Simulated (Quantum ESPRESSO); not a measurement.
AlInSb2, 4 atoms in the cell. It takes space group P-4m2 (No. 115, tetragonal). The conventional cell has a = 4.506 Å, b = 4.506 Å, c = 6.349 Å, α = 90.00°, β = 90.00°, γ = 90.00°. Sb (site symmetry 2mm) has 2 Al at 2.70 Å and 2 In at 2.82 Å as nearest neighbours. In (site symmetry -4m2) has 4 Sb at 2.82 Å as nearest neighbours. Around Al (site symmetry -4m2) lie 4 Sb at 2.70 Å. The cell comes from a database or a generator and needn't be the stable form of this composition.

```yaml
Program: Quantum ESPRESSO 7.5
Task: single point
Functional: PBEsol
Potentials_or_basis: GBRV 1.5 PBEsol
Cutoff: 762 eV
Density_cutoff: 6095 eV
k_mesh: 6 × 6 × 4
Occupations: fermi-dirac, width 0.05 eV
Spin: no spin polarisation
Mixing_beta: 0.5
Most_SCF_iterations: 120
SCF_threshold: 8e-10 Ry
```

Potentials or basis: GBRV 1.5 PBEsol.

Run with:

```bash
$ OMP_NUM_THREADS=1 mpirun -n 2 pw.x -nk 2 -in pw.in > pw.out
$ OMP_NUM_THREADS=1 mpirun -n 1 pp.x -in pp_density.in > pp_density.out
$ OMP_NUM_THREADS=1 mpirun -n 1 pp.x -in pp_potential.in > pp_potential.out
```

Hardware: 2 MPI ranks on Intel(R) Xeon(R) Platinum 8259CL CPU @ 2.50GHz (Skylake/Cascade Lake) (shared host).

Q: How long does it take, and how much memory?

A: Run time: 91 s on 2 MPI ranks on Intel(R) Xeon(R) Platinum 8259CL CPU @ 2.50GHz (Skylake/Cascade Lake) (shared host), peak memory 0.74 GiB a rank. Counts: scf iterations 10, k pools 2, bands 32, k points 30, g dense 139369.
